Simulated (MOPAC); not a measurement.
**C12H8S (SMILES c1ccc2c(c1)sc1ccccc12): PM7**

Aim: the adiabatic ionisation energy of C12H8S at PM7, from 2 runs. 

Program for the calculation: MOPAC 23.2.5.

21 further runs of the same task are left out: 21 set aside as unsound or not needed.

**Experimental background.**

CRC Handbook of Chemistry and Physics quotes, for the gas at 298.15 K: heat of formation 49 kcal/mol.

The runs below are set against these values where they give the same quantity.

## 1. The molecule

C12H8S has 21 atoms, charge 0, and is taken as a singlet. SMILES: `c1ccc2c(c1)sc1ccccc12`. All atoms were displaced at random from a relaxed shape. The run starts from this shape.

Some bond lengths: C1–C2 1.396 Å, C2–C3 1.402 Å, C3–C4 1.406 Å, C4–C5 1.408 Å, C1–C6 1.399 Å, C5–C6 1.384 Å, C5–S7 1.732 Å, S7–C8 1.745 Å, C8–C9 1.389 Å, C9–C10 1.360 Å, C10–C11 1.408 Å, C11–C12 1.380 Å, C4–C13 1.451 Å, C8–C13 1.420 Å, C12–C13 1.359 Å, C1–H14 1.055 Å. Some angles: C1–C2–C3 121.0°, C2–C1–C6 120.0°, C2–C3–C4 119.0°, C3–C4–C5 119.1°, C3–C4–C13 127.7°, C5–C4–C13 113.2°, C4–C5–C6 121.6°, C4–C5–S7 111.8°, C6–C5–S7 126.6°, C1–C6–C5 119.2°.

## 2. A geometry optimisation at PM7

mol.mop

```
CYCLES=300 PRECISE DISP MULLIK GNORM=0.05 PM7 AUX(PRECISION=6) THREADS=1


C     -3.213345 1    -0.782263 1    -1.145131 1
C     -2.163361 1    -1.403555 1    -1.823198 1
C     -0.831311 1    -1.195470 1    -1.439071 1
C     -0.555588 1    -0.295020 1    -0.394853 1
C     -1.627157 1     0.325226 1     0.275894 1
C     -2.941717 1     0.102283 1    -0.095199 1
S     -1.074843 1     1.381224 1     1.533396 1
C      0.596012 1     0.997360 1     1.206599 1
C      1.719011 1     1.490561 1     1.859227 1
C      2.960454 1     1.082753 1     1.483941 1
C      3.088539 1     0.168490 1     0.420234 1
C      1.982984 1    -0.337570 1    -0.233277 1
C      0.743087 1     0.080201 1     0.132556 1
H     -4.212547 1    -0.960639 1    -1.431320 1
H     -2.364770 1    -2.100892 1    -2.603048 1
H     -0.031277 1    -1.695217 1    -1.949445 1
H     -3.733582 1     0.603943 1     0.435624 1
H      1.605085 1     2.207521 1     2.673491 1
H      3.828844 1     1.462454 1     1.967131 1
H      4.101416 1    -0.153442 1     0.157894 1
H      2.141665 1    -1.038119 1    -1.032911 1
```

The run is started by

```sh
$ mopac mol.mop
```

mol.out:

```text
MOPAC v23.2.5
PM7 CALCULATION RESULTS
[...]
 *  GNORM      - EXIT WHEN GRADIENT NORM DROPS BELOW 0.050
[...]
           Empirical Formula: C12 H8 S  =    21 atoms
      MOLECULAR POINT GROUP   :   C2v
[...]
 CYCLE:     1 TIME:   0.016 TIME LEFT:  2.00D  GRAD.:   118.782 HEAT:  54.89685
[...]
 CYCLE:    52 TIME:   0.008 TIME LEFT:  2.00D  GRAD.:     0.037 HEAT:  50.70369
[...]
     SCF FIELD WAS ACHIEVED
[...]
                              SUM =         50.70369 KCAL/MOL = FINAL HEAT OF FORMATION
          TOTAL ENERGY            =      -1758.52755 EV
          ELECTRONIC ENERGY       =      -9937.75053 EV
          CORE-CORE REPULSION     =       8179.22298 EV
          COSMO AREA              =        204.34 SQUARE ANGSTROMS
          COSMO VOLUME            =        214.27 CUBIC ANGSTROMS
          GRADIENT NORM           =          0.03709          =       0.00809 PER ATOM
          IONIZATION POTENTIAL    =          8.420745 EV
          HOMO LUMO ENERGIES (EV) =         -8.421 -0.712
          NO. OF FILLED LEVELS    =         31
          MOLECULAR WEIGHT        =        184.2552         POINT GROUP:  C2v
[...]
                             CARTESIAN COORDINATES
   1    C       -3.199098854    -0.792726630    -1.158410357
   2    C       -2.137568730    -1.423488491    -1.813299885
   3    C       -0.820206553    -1.180058478    -1.432127739
   4    C       -0.571666436    -0.295839580    -0.384937071
   5    C       -1.650997351     0.334315169     0.267937120
   6    C       -2.963931126     0.094521275    -0.108760395
   7    S       -1.085867231     1.405777858     1.556537220
   8    C        0.606146976     1.012509553     1.224445110
   9    C        1.725944232     1.503646963     1.878708022
  10    C        2.981594403     1.064264580     1.460923625
  11    C        3.106825845     0.152142861     0.409284863
  12    C        1.979786151    -0.338811671    -0.245502000
  13    C        0.719499347     0.092099555     0.162233901
[...]
              NET ATOMIC CHARGES AND DIPOLE CONTRIBUTIONS
  ATOM NO.   TYPE          CHARGE      No. of ELECS.   s-Pop       p-Pop       d-Pop
    1          C          -0.134174        4.1342     1.08431     3.04987
    2          C          -0.149713        4.1497     1.08273     3.06699
    3          C          -0.128363        4.1284     1.08189     3.04647
    4          C          -0.038565        4.0386     1.06284     2.97573
    5          C          -0.102523        4.1025     1.09388     3.00864
    6          C          -0.141701        4.1417     1.07831     3.06339
    7          S           0.139807        5.8602     1.88542     3.86358     0.11120
    8          C          -0.102531        4.1025     1.09389     3.00865
    9          C          -0.141699        4.1417     1.07831     3.06339
   10          C          -0.134174        4.1342     1.08431     3.04987
   11          C          -0.149716        4.1497     1.08273     3.06699
   12          C          -0.128357        4.1284     1.08189     3.04647
[...]
 DIPOLE           X         Y         Z       TOTAL
 POINT-CHG.     0.265    -0.344    -0.381     0.578
 HYBRID         0.316    -0.410    -0.454     0.688
 SUM            0.580    -0.754    -0.835     1.266
[...]
 * JOB ENDED NORMALLY *
[...]
```

Run time: 0.56 s. Hardware: 1 thread of Arm Neoverse V2, shared host.

The path in brief:

```csv
step,energy from the first frame kept (eV),largest force (eV/Å)
0,0.0000,2.4434
3,-0.1585,0.5459
6,-0.1698,0.2255
9,-0.1738,0.1785
12,-0.1766,0.1923
15,-0.1782,0.1495
18,-0.1793,0.0832
21,-0.1804,0.1389
24,-0.1814,0.0315
27,-0.1817,0.0261
30,-0.1818,0.0057
33,-0.1818,0.0022
36,-0.1818,0.0037
39,-0.1818,0.0041
42,-0.1818,0.0019
45,-0.1818,0.0010
48,-0.1818,0.0017
51,-0.1818,0.0007
```

After the run. Some bond lengths: C1–C2 1.398 Å, C2–C3 1.393 Å, C3–C4 1.393 Å, C4–C5 1.410 Å, C1–C6 1.394 Å, C5–C6 1.387 Å, C5–S7 1.769 Å, S7–C8 1.769 Å, C8–C9 1.387 Å, C9–C10 1.394 Å, C10–C11 1.398 Å, C11–C12 1.393 Å, C4–C13 1.455 Å, C8–C13 1.410 Å, C12–C13 1.393 Å, C1–H14 1.089 Å. Some angles: C1–C2–C3 120.7°, C2–C1–C6 120.8°, C2–C3–C4 119.0°, C3–C4–C5 119.7°, C3–C4–C13 127.6°, C5–C4–C13 112.7°, C4–C5–C6 121.4°, C4–C5–S7 111.3°, C6–C5–S7 127.2°, C1–C6–C5 118.3°.

## 3. The doublet cation: a structure relaxation at PM7

calc.mop

```
PM7 DISP GNORM=0.05 CYCLES=300 CHARGE=1 THREADS=1 AUX(PRECISION=6)
optimise of C12H8S

C     -3.199099 +1    -0.792727 +1    -1.158410 +1
C     -2.137569 +1    -1.423488 +1    -1.813300 +1
C     -0.820207 +1    -1.180058 +1    -1.432128 +1
C     -0.571666 +1    -0.295840 +1    -0.384937 +1
C     -1.650997 +1     0.334315 +1     0.267937 +1
C     -2.963931 +1     0.094521 +1    -0.108760 +1
S     -1.085867 +1     1.405778 +1     1.556537 +1
C      0.606147 +1     1.012510 +1     1.224445 +1
C      1.725944 +1     1.503647 +1     1.878708 +1
C      2.981594 +1     1.064265 +1     1.460924 +1
C      3.106826 +1     0.152143 +1     0.409285 +1
C      1.979786 +1    -0.338812 +1    -0.245502 +1
C      0.719499 +1     0.092100 +1     0.162234 +1
H     -4.221805 +1    -0.996773 +1    -1.471780 +1
H     -2.343701 +1    -2.112804 +1    -2.630625 +1
H      0.003987 +1    -1.672428 +1    -1.943637 +1
H     -3.797442 +1     0.581050 +1     0.395053 +1
H      1.638606 +1     2.214440 +1     2.698718 +1
H      3.875361 +1     1.435966 +1     1.959710 +1
H      4.097094 +1    -0.177743 +1     0.099090 +1
H      2.080288 +1    -1.048607 +1    -1.063720 +1
```

The run is started by

```sh
$ mopac calc.mop
```

calc.out, shortened:

```text
MOPAC v23.2.5
PM7 CALCULATION RESULTS
[...]
 *  GNORM      - EXIT WHEN GRADIENT NORM DROPS BELOW 0.050
[...]
           Empirical Formula: C12 H8 S  =    21 atoms
      MOLECULAR POINT GROUP   :   C2v
[...]
 CYCLE:     1 TIME:   0.031 TIME LEFT:  2.00D  GRAD.:    66.711 HEAT:  233.0011
[...]
 CYCLE:    40 TIME:   0.008 TIME LEFT:  2.00D  GRAD.:     0.041 HEAT:  231.0764
[...]
     SCF FIELD WAS ACHIEVED
[...]
                              SUM =        231.07644 KCAL/MOL = FINAL HEAT OF FORMATION
          TOTAL ENERGY            =      -1750.70649 EV
          ELECTRONIC ENERGY       =      -9931.55517 EV
          CORE-CORE REPULSION     =       8180.84869 EV
          COSMO AREA              =        203.41 SQUARE ANGSTROMS
          COSMO VOLUME            =        213.16 CUBIC ANGSTROMS
          GRADIENT NORM           =          0.04106          =       0.00896 PER ATOM
          IONIZATION POTENTIAL    =         13.088063 EV
          ALPHA SOMO LUMO (EV)    =        -13.088 -4.964
          BETA  SOMO LUMO (EV)    =        -13.390 -7.189
          NO. OF ALPHA ELECTRONS  =         31
          NO. OF BETA  ELECTRONS  =         30
          MOLECULAR WEIGHT        =        184.2552         POINT GROUP:  C2v
[...]
                             CARTESIAN COORDINATES
[...]
              NET ATOMIC CHARGES AND DIPOLE CONTRIBUTIONS
  ATOM NO.   TYPE          CHARGE      No. of ELECS.   s-Pop       p-Pop       d-Pop
    1          C          -0.162076        4.1621     1.09001     3.07207
    2          C          -0.030139        4.0301     1.10355     2.92659
    3          C          -0.133577        4.1336     1.08942     3.04416
    4          C           0.010985        3.9890     1.07009     2.91892
    5          C          -0.329277        4.3293     1.08916     3.24012
    6          C          -0.015256        4.0153     1.09330     2.92195
    7          S           0.837696        5.1623     1.84371     3.17262     0.14597
    8          C          -0.329363        4.3294     1.08916     3.24021
    9          C          -0.015242        4.0152     1.09331     2.92193
   10          C          -0.162110        4.1621     1.09001     3.07210
   11          C          -0.030076        4.0301     1.10354     2.92654
   12          C          -0.133690        4.1337     1.08938     3.04431
[...]
                    (S**2)  =    0.854236
[...]
 * JOB ENDED NORMALLY *
[...]
```

It took 0.52 s on 1 thread of Arm Neoverse V2, shared host.

Step by step:

```csv
step,energy from the first frame kept (eV),largest force (eV/Å)
0,0.0000,1.4929
2,-0.0672,1.0304
4,-0.0796,0.2069
6,-0.0810,0.0737
8,-0.0815,0.1593
10,-0.0819,0.0584
12,-0.0821,0.0822
14,-0.0823,0.0894
16,-0.0826,0.1180
18,-0.0829,0.1206
20,-0.0833,0.0433
22,-0.0833,0.0310
24,-0.0834,0.0177
26,-0.0834,0.0070
28,-0.0835,0.0057
30,-0.0835,0.0034
32,-0.0835,0.0015
34,-0.0835,0.0013
36,-0.0835,0.0011
38,-0.0835,0.0009
39,-0.0835,0.0007
```

After the run. Some bond lengths: C1–C2 1.393 Å, C2–C3 1.408 Å, C3–C4 1.379 Å, C4–C5 1.425 Å, C1–C6 1.398 Å, C5–C6 1.393 Å, C5–S7 1.717 Å, S7–C8 1.716 Å, C8–C9 1.393 Å, C9–C10 1.398 Å, C10–C11 1.393 Å, C11–C12 1.407 Å, C4–C13 1.466 Å, C8–C13 1.425 Å, C12–C13 1.379 Å, C1–H14 1.096 Å. Some angles: C1–C2–C3 120.9°, C2–C1–C6 120.8°, C2–C3–C4 118.8°, C3–C4–C5 120.4°, C3–C4–C13 127.9°, C5–C4–C13 111.7°, C4–C5–C6 120.6°, C4–C5–S7 111.0°, C6–C5–S7 128.4°, C1–C6–C5 118.6°.

## 4. What came out

At PM7:

| quantity | value |
| --- | --- |
| run 1, PM7: total energy at the end | -64.62470 Eh |
| run 1, PM7: dipole moment | 1.27 D |
| run 1, PM7: HOMO energy | -8.42 eV |
| run 1, PM7: LUMO energy | -0.71 eV |
| run 1, PM7: HOMO–LUMO gap | 7.71 eV |
| run 1, PM7: dispersion energy | -16.09 kJ/mol |
| run 1, PM7: heat of formation | 50.7 kcal/mol |
| doublet cation: total energy at the end | -64.33728 Eh |
| doublet cation: HOMO energy (over α and β) | -13.09 eV |
| doublet cation: LUMO energy (over α and β) | -7.19 eV |
| doublet cation: dispersion energy | -16.03 kJ/mol |
| doublet cation: heat of formation | 231.1 kcal/mol |
| doublet cation: ⟨S²⟩ | 0.854 |
| adiabatic ionisation energy (to the doublet cation, no zero-point term) | 7.822 eV |

The adiabatic ionisation energy (to the doublet cation, no zero-point term) is 7.82 eV (755 kJ/mol). The optimisation (run 1, PM7) took 51 steps and changed the energy by -0.182 eV. Mulliken charges (run 1, PM7) run from -0.20 on C11 to +0.22 on H17. The measured heat of formation at 298 K is 49.0 kcal/mol (CRC Handbook of Chemistry and Physics); the method is off by +1.7 kcal/mol. ⟨S²⟩ (doublet cation) is 0.85 where a pure doublet has 0.75: the reference is spin-contaminated. The optimisation (doublet cation) took 39 steps and changed the energy by -0.083 eV.
